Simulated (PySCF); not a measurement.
# Ways to converge the SCF of BrCl⁻

The same problem is solved with other solver options, one edit a run.

Computed with PySCF 2.14.0. Level: each script names its method and basis.

### 1 The system as given

BrCl⁻: 2 atoms, charge -1, spin multiplicity 2.

No contacts short enough for the rule that draws bonds.

### 2 The base run

The input, input.py:

```python
from pyscf import gto, scf, mp

mol = gto.M(
    atom='Br 0 0 0; Cl 0 0 2.513',
    basis='x2c-svpall',
    charge=-1,
    spin=1,
    verbose=4,
)
mf = scf.UHF(mol)
mf = mf.sfx2c1e()
mf.kernel()
mp.MP2(mf, frozen=14).kernel()
mf.dip_moment()
print('orbital energies (hartree):', [e[max(0, n-3):n+3].round(4) for e, n in zip(mf.mo_energy, mol.nelec)])
```

Command:

```console
$ OMP_NUM_THREADS=1 python input.py
```

Its log is not repeated here.

It gives: E(SCF) = -3064.772658 Eh, 11 cycles, E(MP2) − E(SCF) = -0.36052 Eh, ⟨S²⟩ = 0.762.

The bond length is a typed value, not an optimised one. The dipole of an ion depends on the origin.

### 3 Second-order solver on

Edit 1 changes second-order solver: off → on.

input.py: that of step 2 with these lines changed.

```diff
@@ -11,2 +11,3 @@
 mf = mf.sfx2c1e()
+mf = mf.newton()
 mf.kernel()
```

Command:

```console
$ OMP_NUM_THREADS=1 python input.py
```

Log:

```text
PySCF version 2.14.0

[INPUT] verbose = 4
[INPUT] num. atoms = 2
[INPUT] num. electrons = 53
[INPUT] charge = -1
[INPUT] spin (= nelec alpha-beta = 2S) = 1
[INPUT] symmetry False subgroup None
[INPUT] Mole.unit = angstrom
[INPUT] Symbol           X                Y                Z      unit          X                Y                Z       unit  Magmom
[INPUT]  1 Br     0.000000000000   0.000000000000   0.000000000000 AA    0.000000000000   0.000000000000   0.000000000000 Bohr   0.0
[INPUT]  2 Cl     0.000000000000   0.000000000000   2.513000000000 AA    0.000000000000   0.000000000000   4.748881751032 Bohr   0.0

nuclear repulsion = 125.2926543961
number of shells = 6
number of NR pGTOs = 110
number of NR cGTOs = 50
basis = x2c-svpall
ecp = {}

******** <class 'pyscf.soscf.newton_ah.SecondOrdersfX2C1eUHF'> ********
method = SecondOrdersfX2C1eUHF
initial guess = minao
damping factor = 0
level_shift factor = 0
DIIS = <class 'pyscf.scf.diis.CDIIS'>
diis_start_cycle = 1
diis_space = 8
diis_damp = 0
SCF conv_tol = 1e-09
SCF conv_tol_grad = None
SCF max_cycles = 50
direct_scf = True
direct_scf_tol = 1e-13
number electrons alpha = 27  beta = 26

******** <class 'pyscf.x2c.sfx2c1e.SpinFreeX2CHelper'> ********
approx = 1e
xuncontract = 1
******** <class 'pyscf.x2c.sfx2c1e.sfX2C1eUHF'> Newton solver flags ********
SCF tol = 1e-09
conv_tol_grad = None
max. SCF cycles = 50
direct_scf = True
direct_scf_tol = 1e-13
max_cycle_inner = 12
max_stepsize = 0.05
ah_start_tol = 1e+09
ah_level_shift = 0
ah_conv_tol = 1e-12
ah_lindep = 1e-14
ah_start_cycle = 1
ah_max_cycle = 40
ah_grad_trust_region = 2.5
kf_interval = 4
kf_trust_region = 5
canonicalization = True
Set conv_tol_grad to 3.16228e-05
[... the frontier-level lines of each cycle are left out ...]

Initial guess E= -3064.75410598397  |g|= 0.169689
macro= 0  E= -3064.77265777232  delta_E= -0.0185518  |g|= 0.000126073  4 KF 15 JK
macro= 1  E= -3064.77265777403  delta_E= -1.7144e-09  |g|= 2.31618e-05  1 KF 4 JK
macro= 2  E= -3064.77265777403  delta_E= 2.72848e-12  |g|= 1.21465e-05  1 KF 2 JK
Canonicalize SCF orbitals
macro X = 3  E=-3064.77265777403  |g|= 1.21465e-05  total 7 KF 25 JK
converged SCF energy = -3064.77265777403  <S^2> = 0.7616918  2S+1 = 2.0116578

******** <class 'pyscf.mp.ump2.UMP2'> ********
nocc = (np.int64(13), np.int64(12)), nmo = (36, 36)
frozen orbitals 14
E(UMP2) = -3065.13317980319  E_corr = -0.360522029163887
E(SCS-UMP2) = -3065.10916255104  E_corr = -0.336504777007385
E_corr(same-spin) = -0.110909605372245
E_corr(oppo-spin) = -0.249612423791642
Dipole moment(X, Y, Z, Debye):  0.00000,  0.00000, -5.82282
orbital energies (hartree): [array([-0.1651, -0.1651, -0.1205,  0.7388,  0.9057,  0.9534]), array([-0.1753, -0.1499, -0.1499,  0.2624,  0.7522,  0.9366])]
```

Run time: 1.9 s. Hardware: 1 thread of Arm Neoverse N1, shared host.

This run: E(SCF) = -3064.772658 Eh (no change), 3 macro-iterations, E(MP2) − E(SCF) = -0.36052 Eh, ⟨S²⟩ = 0.762.

### 4 Point-group symmetry on

Edit 2 changes point-group symmetry: off → on.

input.py: that of step 2 with these lines changed.

```diff
@@ -7,2 +7,3 @@
     spin=1,
+    symmetry=True,
     verbose=4,
```

Command:

```console
$ OMP_NUM_THREADS=1 python input.py
```

Log:

```text
[lines on the frontier levels of each cycle are left out]
[... 7 set-up lines left out, the same as in an earlier log ...]
[INPUT] symmetry True subgroup None
[... 6 set-up lines left out, the same as in an earlier log ...]
point group symmetry = Coov
symmetry origin: [0.         0.         1.55251903]
symmetry axis x: [1. 0. 0.]
symmetry axis y: [0. 1. 0.]
symmetry axis z: [0. 0. 1.]
num. orbitals of irrep A1 = 20
num. orbitals of irrep E1x = 11
num. orbitals of irrep E1y = 11
num. orbitals of irrep E2x = 4
num. orbitals of irrep E2y = 4
[... 6 set-up lines left out, the same as in an earlier log ...]
******** <class 'pyscf.x2c.sfx2c1e.sfX2C1eSymAdaptedUHF'> ********
method = sfX2C1eSymAdaptedUHF
[... 17 set-up lines left out, the same as in an earlier log ...]
Freeze 0 electrons in irreps []
    53 free electrons in irreps A1 E1x E1y E2x E2y
Set gradient conv threshold to 3.16228e-05
init E= -3064.40610581927

cycle= 1 E= -3064.75410598397  delta_E= -0.348  |g|= 0.17  |ddm|= 0.993
cycle= 2 E= -3064.77098381495  delta_E= -0.0169  |g|= 0.0565  |ddm|= 0.321
cycle= 3 E= -3064.7723812193  delta_E= -0.0014  |g|= 0.0153  |ddm|= 0.0644
cycle= 4 E= -3064.77259998929  delta_E= -0.000219  |g|= 0.00491  |ddm|= 0.0273
cycle= 5 E= -3064.77263712543  delta_E= -3.71e-05  |g|= 0.00211  |ddm|= 0.0118
cycle= 6 E= -3064.77264814789  delta_E= -1.1e-05  |g|= 0.00131  |ddm|= 0.0058
cycle= 7 E= -3064.77265599264  delta_E= -7.84e-06  |g|= 0.000645  |ddm|= 0.00701
cycle= 8 E= -3064.77265765793  delta_E= -1.67e-06  |g|= 0.000183  |ddm|= 0.00416
cycle= 9 E= -3064.77265776868  delta_E= -1.11e-07  |g|= 5.26e-05  |ddm|= 0.00107
cycle= 10 E= -3064.77265777374  delta_E= -5.06e-09  |g|= 1.53e-05  |ddm|= 0.000167
cycle= 11 E= -3064.7726577741  delta_E= -3.55e-10  |g|= 2.86e-06  |ddm|= 5.33e-05
Extra cycle  E= -3064.7726577741  delta_E= -6.82e-12  |g|= 1.35e-06  |ddm|= 4.63e-06
converged SCF energy = -3064.7726577741  <S^2> = 0.76169186  2S+1 = 2.0116579

******** <class 'pyscf.mp.ump2.UMP2'> ********
nocc = (np.int64(13), np.int64(12)), nmo = (36, 36)
frozen orbitals 14
E(UMP2) = -3065.13317957878  E_corr = -0.360521804675335
E(SCS-UMP2) = -3065.10916234828  E_corr = -0.336504574179384
E_corr(same-spin) = -0.110909528574252
E_corr(oppo-spin) = -0.249612276101083
Dipole moment(X, Y, Z, Debye):  0.00000, -0.00000, -5.82291
orbital energies (hartree): [array([-0.1651, -0.1651, -0.1205,  0.7388,  0.9057,  0.9534]), array([-0.1753, -0.1499, -0.1499,  0.2624,  0.7522,  0.9366])]
```

It took 1.9 s on 1 thread of Arm Neoverse N1, shared host.

Outcome: E(SCF) = -3064.772658 Eh (no change), 11 cycles, E(MP2) − E(SCF) = -0.36052 Eh, ⟨S²⟩ = 0.762.

### 5 Initial guess sap

Edit 3 changes initial guess: minao → sap.

input.py: that of step 2 with these lines changed.

```diff
@@ -11,2 +11,3 @@
 mf = mf.sfx2c1e()
+mf.init_guess = 'sap'
 mf.kernel()
```

Command:

```console
$ OMP_NUM_THREADS=1 python input.py
```

Log:

```text
[... 20 set-up lines left out, the same as in an earlier log ...]
******** <class 'pyscf.x2c.sfx2c1e.sfX2C1eUHF'> ********
method = sfX2C1eUHF
initial guess = sap
[... 17 set-up lines left out, the same as in an earlier log ...]
Initial guess from superposition of atomic potentials (doi:10.1021/acs.jctc.8b01089)
This is the Gaussian fit version as described in doi:10.1063/5.0004046.
Found SAP basis sapgrasplarge
[... 1 set-up line left out, the same as in an earlier log ...]
WARN: SAP basis coefficients must be equal or closeto total electronic charge: -52.00000000000001 !≃ 53
Check fails with value 0.9999999999999929
[... 1 set-up line left out, the same as in an earlier log ...]
[... the frontier-level lines of each cycle are left out ...]
init E= -3064.49782486755

cycle= 1 E= -3064.70636635056  delta_E= -0.209  |g|= 0.499  |ddm|= 1.42
cycle= 2 E= -3064.75993158732  delta_E= -0.0536  |g|= 0.274  |ddm|= 0.64
cycle= 3 E= -3064.77215918452  delta_E= -0.0122  |g|= 0.0219  |ddm|= 0.167
cycle= 4 E= -3064.77259671222  delta_E= -0.000438  |g|= 0.00705  |ddm|= 0.0442
cycle= 5 E= -3064.77264936569  delta_E= -5.27e-05  |g|= 0.00181  |ddm|= 0.0173
cycle= 6 E= -3064.7726546072  delta_E= -5.24e-06  |g|= 0.000812  |ddm|= 0.00456
cycle= 7 E= -3064.77265670753  delta_E= -2.1e-06  |g|= 0.000472  |ddm|= 0.00291
cycle= 8 E= -3064.77265746867  delta_E= -7.61e-07  |g|= 0.000239  |ddm|= 0.00198
cycle= 9 E= -3064.77265775694  delta_E= -2.88e-07  |g|= 6.73e-05  |ddm|= 0.00169
cycle= 10 E= -3064.7726577739  delta_E= -1.7e-08  |g|= 1.12e-05  |ddm|= 0.000466
cycle= 11 E= -3064.77265777409  delta_E= -1.9e-10  |g|= 3.62e-06  |ddm|= 3e-05
Extra cycle  E= -3064.7726577741  delta_E= -1.32e-11  |g|= 1.74e-06  |ddm|= 6.44e-06
converged SCF energy = -3064.7726577741  <S^2> = 0.76169189  2S+1 = 2.0116579

******** <class 'pyscf.mp.ump2.UMP2'> ********
nocc = (np.int64(13), np.int64(12)), nmo = (36, 36)
frozen orbitals 14
E(UMP2) = -3065.13317954512  E_corr = -0.360521771020004
E(SCS-UMP2) = -3065.10916232454  E_corr = -0.336504550437755
E_corr(same-spin) = -0.11090950936875
E_corr(oppo-spin) = -0.249612261651254
Dipole moment(X, Y, Z, Debye):  0.00000,  0.00000, -5.82297
orbital energies (hartree): [array([-0.1651, -0.1651, -0.1205,  0.7388,  0.9057,  0.9534]), array([-0.1753, -0.1499, -0.1499,  0.2624,  0.7522,  0.9366])]
```

Run time: 1.8 s. Hardware: 1 thread of Arm Neoverse N1, shared host.

Outcome: E(SCF) = -3064.772658 Eh (no change), 11 cycles, E(MP2) − E(SCF) = -0.36052 Eh, ⟨S²⟩ = 0.762.

### 6 Initial guess huckel

Edit 4 changes initial guess: minao → huckel.

input.py: that of step 2 with these lines changed.

```diff
@@ -11,2 +11,3 @@
 mf = mf.sfx2c1e()
+mf.init_guess = 'huckel'
 mf.kernel()
```

Command:

```console
$ OMP_NUM_THREADS=1 python input.py
```

Log:

```text
[... 22 set-up lines left out, the same as in an earlier log ...]
initial guess = huckel
[... 17 set-up lines left out, the same as in an earlier log ...]
Initial guess from on-the-fly Huckel, doi:10.1021/acs.jctc.8b01089.
Spherically averaged atomic HF for {'Br', 'Cl'}
[... 1 set-up line left out, the same as in an earlier log ...]
******** <class 'pyscf.scf.atom_hf.AtomSphAverageRHF'> ********
method = AtomSphAverageRHF
[... 12 set-up lines left out, the same as in an earlier log ...]
atom = Br
[... 1 set-up line left out, the same as in an earlier log ...]
Initial guess from minao.
init E= -2557.3640875081
cycle= 1 E= -2557.4543583774  delta_E= -0.0903  |g|=    0  |ddm|= 0.619
cycle= 2 E= -2557.45597094976  delta_E= -0.00161  |g|=    0  |ddm|= 0.0888
cycle= 3 E= -2557.45639808615  delta_E= -0.000427  |g|=    0  |ddm|= 0.044
cycle= 4 E= -2557.45639998115  delta_E= -1.89e-06  |g|=    0  |ddm|= 0.00718
cycle= 5 E= -2557.45639999921  delta_E= -1.81e-08  |g|=    0  |ddm|= 0.000801
cycle= 6 E= -2557.45639999926  delta_E= -4.91e-11  |g|=    0  |ddm|= 1.71e-05
Extra cycle  E= -2557.45639999926  delta_E= 2.73e-12  |g|=    0  |ddm|= 1.69e-06
Atomic HF for atom  Br  converged. SCF energy = -2557.45639999926

******** <class 'pyscf.scf.atom_hf.AtomSphAverageRHF'> ********
method = AtomSphAverageRHF
initial guess = minao
damping factor = 0
level_shift factor = 0
DIIS = <class 'pyscf.scf.diis.CDIIS'>
diis_start_cycle = 1
diis_space = 8
diis_damp = 0
SCF conv_tol = 1e-09
SCF conv_tol_grad = None
SCF max_cycles = 50
direct_scf = True
direct_scf_tol = 1e-13
atom = Cl
Set gradient conv threshold to 3.16228e-05
Initial guess from minao.
init E= -458.895367986887
cycle= 1 E= -458.926277051226  delta_E= -0.0309  |g|=    0  |ddm|= 0.0606
cycle= 2 E= -458.926281767184  delta_E= -4.72e-06  |g|=    0  |ddm|= 0.00918
cycle= 3 E= -458.926281953073  delta_E= -1.86e-07  |g|=    0  |ddm|= 0.00103
cycle= 4 E= -458.926281961287  delta_E= -8.21e-09  |g|=    0  |ddm|= 0.000405
cycle= 5 E= -458.926281961408  delta_E= -1.21e-10  |g|=    0  |ddm|= 5.74e-05
Extra cycle  E= -458.926281961408  delta_E= -4.55e-13  |g|=    0  |ddm|= 2.32e-07
Atomic HF for atom  Cl  converged. SCF energy = -458.926281961408

init E= -3064.72317107518
[... the frontier-level lines of each cycle are left out ...]
cycle= 1 E= -3064.76987201706  delta_E= -0.0467  |g|= 0.0838  |ddm|= 0.42
cycle= 2 E= -3064.77216606499  delta_E= -0.00229  |g|= 0.0368  |ddm|= 0.0947
cycle= 3 E= -3064.77256032379  delta_E= -0.000394  |g|= 0.008  |ddm|= 0.0342
cycle= 4 E= -3064.77263141069  delta_E= -7.11e-05  |g|= 0.00284  |ddm|= 0.0148
cycle= 5 E= -3064.7726452548  delta_E= -1.38e-05  |g|= 0.00149  |ddm|= 0.00595
cycle= 6 E= -3064.77265387657  delta_E= -8.62e-06  |g|= 0.000875  |ddm|= 0.0062
cycle= 7 E= -3064.77265761862  delta_E= -3.74e-06  |g|= 0.00019  |ddm|= 0.00649
cycle= 8 E= -3064.77265776784  delta_E= -1.49e-07  |g|= 5.36e-05  |ddm|= 0.00124
cycle= 9 E= -3064.77265777374  delta_E= -5.91e-09  |g|= 1.48e-05  |ddm|= 0.000208
cycle= 10 E= -3064.77265777409  delta_E= -3.46e-10  |g|= 3.57e-06  |ddm|= 5.51e-05
Extra cycle  E= -3064.7726577741  delta_E= -1.41e-11  |g|= 1.78e-06  |ddm|= 5.79e-06
converged SCF energy = -3064.7726577741  <S^2> = 0.76169188  2S+1 = 2.0116579

******** <class 'pyscf.mp.ump2.UMP2'> ********
nocc = (np.int64(13), np.int64(12)), nmo = (36, 36)
frozen orbitals 14
E(UMP2) = -3065.13317956946  E_corr = -0.360521795359199
E(SCS-UMP2) = -3065.10916234108  E_corr = -0.336504566980193
E_corr(same-spin) = -0.110909523981745
E_corr(oppo-spin) = -0.249612271377454
Dipole moment(X, Y, Z, Debye):  0.00000,  0.00000, -5.82292
orbital energies (hartree): [array([-0.1651, -0.1651, -0.1205,  0.7388,  0.9057,  0.9534]), array([-0.1753, -0.1499, -0.1499,  0.2624,  0.7522,  0.9366])]
```

Run time: 2 s. Hardware: 1 thread of Arm Neoverse N1, shared host.

Result: E(SCF) = -3064.772658 Eh (no change), 10 cycles, E(MP2) − E(SCF) = -0.36052 Eh, ⟨S²⟩ = 0.762.

### 7 Initial guess 1e

Edit 5 changes initial guess: minao → 1e.

input.py: that of step 2 with these lines changed.

```diff
@@ -11,2 +11,3 @@
 mf = mf.sfx2c1e()
+mf.init_guess = '1e'
 mf.kernel()
```

Command:

```console
$ OMP_NUM_THREADS=1 python input.py
```

Log:

```text
[... 22 set-up lines left out, the same as in an earlier log ...]
initial guess = 1e
[... 17 set-up lines left out, the same as in an earlier log ...]
Initial guess from hcore.
[... 1 set-up line left out, the same as in an earlier log ...]
[... the frontier-level lines of each cycle are left out ...]
[... 1 set-up line left out, the same as in an earlier log ...]
[... 1 set-up line left out, the same as in an earlier log ...]
[... 1 set-up line left out, the same as in an earlier log ...]
init E= -2987.31943495797
cycle= 1 E= -2836.09964535274  delta_E=  151  |g|= 17.3  |ddm|= 20.2
cycle= 2 E= -2809.7761475442  delta_E= 26.3  |g|= 6.64  |ddm|= 22.2
cycle= 3 E= -2845.98498499788  delta_E= -36.2  |g|= 11.5  |ddm|= 22.4

cycle= 4 E= -3032.68565463835  delta_E= -187  |g|= 3.47  |ddm|= 14.7
cycle= 5 E= -3040.43795276915  delta_E= -7.75  |g|= 3.49  |ddm|= 12.8

cycle= 6 E= -3050.27493027682  delta_E= -9.84  |g|= 3.49  |ddm|= 3.47
cycle= 7 E= -3052.23637773003  delta_E= -1.96  |g|= 2.97  |ddm|= 0.792
cycle= 8 E= -3056.19274305848  delta_E= -3.96  |g|= 2.95  |ddm|= 1.84
cycle= 9 E= -3057.52627600682  delta_E= -1.33  |g|= 2.74  |ddm|= 0.754
cycle= 10 E= -3064.31172583306  delta_E= -6.79  |g|= 0.726  |ddm|= 10.3
cycle= 11 E= -3064.52479897097  delta_E= -0.213  |g|= 0.495  |ddm|= 1.51
cycle= 12 E= -3064.5866044225  delta_E= -0.0618  |g|= 0.375  |ddm|= 0.486
cycle= 13 E= -3064.67471324888  delta_E= -0.0881  |g|= 0.043  |ddm|= 0.718
cycle= 14 E= -3064.67691269631  delta_E= -0.0022  |g|= 0.0156  |ddm|= 0.103
cycle= 15 E= -3064.67771044969  delta_E= -0.000798  |g|= 0.00949  |ddm|= 0.0482
cycle= 16 E= -3064.67822851823  delta_E= -0.000518  |g|= 0.0078  |ddm|= 0.0423
cycle= 17 E= -3064.67871860644  delta_E= -0.00049  |g|= 0.00465  |ddm|= 0.0632
cycle= 18 E= -3064.67894307298  delta_E= -0.000224  |g|= 0.00164  |ddm|= 0.0724
cycle= 19 E= -3064.67895710036  delta_E= -1.4e-05  |g|= 0.000365  |ddm|= 0.0207
cycle= 20 E= -3064.67895759243  delta_E= -4.92e-07  |g|= 7.88e-05  |ddm|= 0.00505
cycle= 21 E= -3064.67895760379  delta_E= -1.14e-08  |g|= 2.31e-05  |ddm|= 0.00099
cycle= 22 E= -3064.67895760627  delta_E= -2.48e-09  |g|= 4.45e-06  |ddm|= 0.00029
cycle= 23 E= -3064.6789576063  delta_E= -2.73e-11  |g|= 2.02e-06  |ddm|= 1.21e-05
Extra cycle  E= -3064.6789576063  delta_E= -3.64e-12  |g|= 9.47e-07  |ddm|= 4.62e-06
converged SCF energy = -3064.6789576063  <S^2> = 0.75679964  2S+1 = 2.0067881

******** <class 'pyscf.mp.ump2.UMP2'> ********
nocc = (np.int64(13), np.int64(12)), nmo = (36, 36)
frozen orbitals 14
E(UMP2) = -3065.03956188146  E_corr = -0.36060427515855
E(SCS-UMP2) = -3065.0157406842  E_corr = -0.336783077896634
E_corr(same-spin) = -0.110702368031106
E_corr(oppo-spin) = -0.249901907127443
Dipole moment(X, Y, Z, Debye):  0.00000,  0.00000, -2.05474
orbital energies (hartree): [array([-0.1345, -0.1196, -0.0638,  0.7749,  0.8922,  0.9985]), array([-0.1148, -0.1003, -0.0544,  0.1717,  0.7811,  0.9115])]
```

Wall time 2 s (1 thread of Arm Neoverse N1, shared host).

Result: E(SCF) = -3064.678958 Eh (+2.5497 eV from the base), 23 cycles, E(MP2) − E(SCF) = -0.36060 Eh, ⟨S²⟩ = 0.757.

### 8 Side by side

| run | E(SCF) (hartree) | from base (eV) | cycles | gap, α spin (eV) | after the SCF |
| --- | --- | --- | --- | --- | --- |
| base | -3064.772658 | 0 | 11 | 23.38 | MP2 correlation -9.810 eV, core frozen |
| second-order solver on | -3064.772658 | 0.0000 | 3 macro | 23.38 | MP2 correlation -9.810 eV, core frozen |
| point-group symmetry on | -3064.772658 | 0.0000 | 11 | 23.38 | MP2 correlation -9.810 eV, core frozen |
| initial guess sap | -3064.772658 | 0.0000 | 11 | 23.38 | MP2 correlation -9.810 eV, core frozen |
| initial guess huckel | -3064.772658 | 0.0000 | 10 | 23.38 | MP2 correlation -9.810 eV, core frozen |
| initial guess 1e | -3064.678958 | +2.5497 | 23 | 22.82 | MP2 correlation -9.813 eV, core frozen |

Wall time on 1 thread of Arm Neoverse N1, shared host, start-up included: base 1.9 s; second-order solver on 1.9 s; point-group symmetry on 1.9 s; initial guess sap 1.8 s; initial guess huckel 2 s; initial guess 1e 2 s.

Distance from each run's final energy (log10 hartree) by cycle:

| run | cycle 1 | cycle 2 | cycle 3 | cycle 5 | cycle 8 | cycle 12 |
| --- | --- | --- | --- | --- | --- | --- |
| base | -1.7 | -2.8 | -3.6 | -4.7 | -6.9 | done |
| second-order solver on | -8.8 | < -11 | < -11 | done | done | done |
| point-group symmetry on | -1.7 | -2.8 | -3.6 | -4.7 | -6.9 | done |
| initial guess sap | -1.2 | -1.9 | -3.3 | -5.1 | -6.5 | done |
| initial guess huckel | -2.6 | -3.3 | -4.0 | -4.9 | -8.2 | done |
| initial guess 1e | 2.4 | 2.4 | 2.3 | 1.4 | 0.9 | -1.0 |

No change of the SCF energy comes from second-order solver on or point-group symmetry on or initial guess sap or initial guess huckel. With initial guess 1e the SCF ends in another solution, 2.55 eV higher: the path to self-consistency decides the state here. With point-group symmetry on, initial guess sap, initial guess huckel the path hardly changes: 10 to 11 cycles against 11.
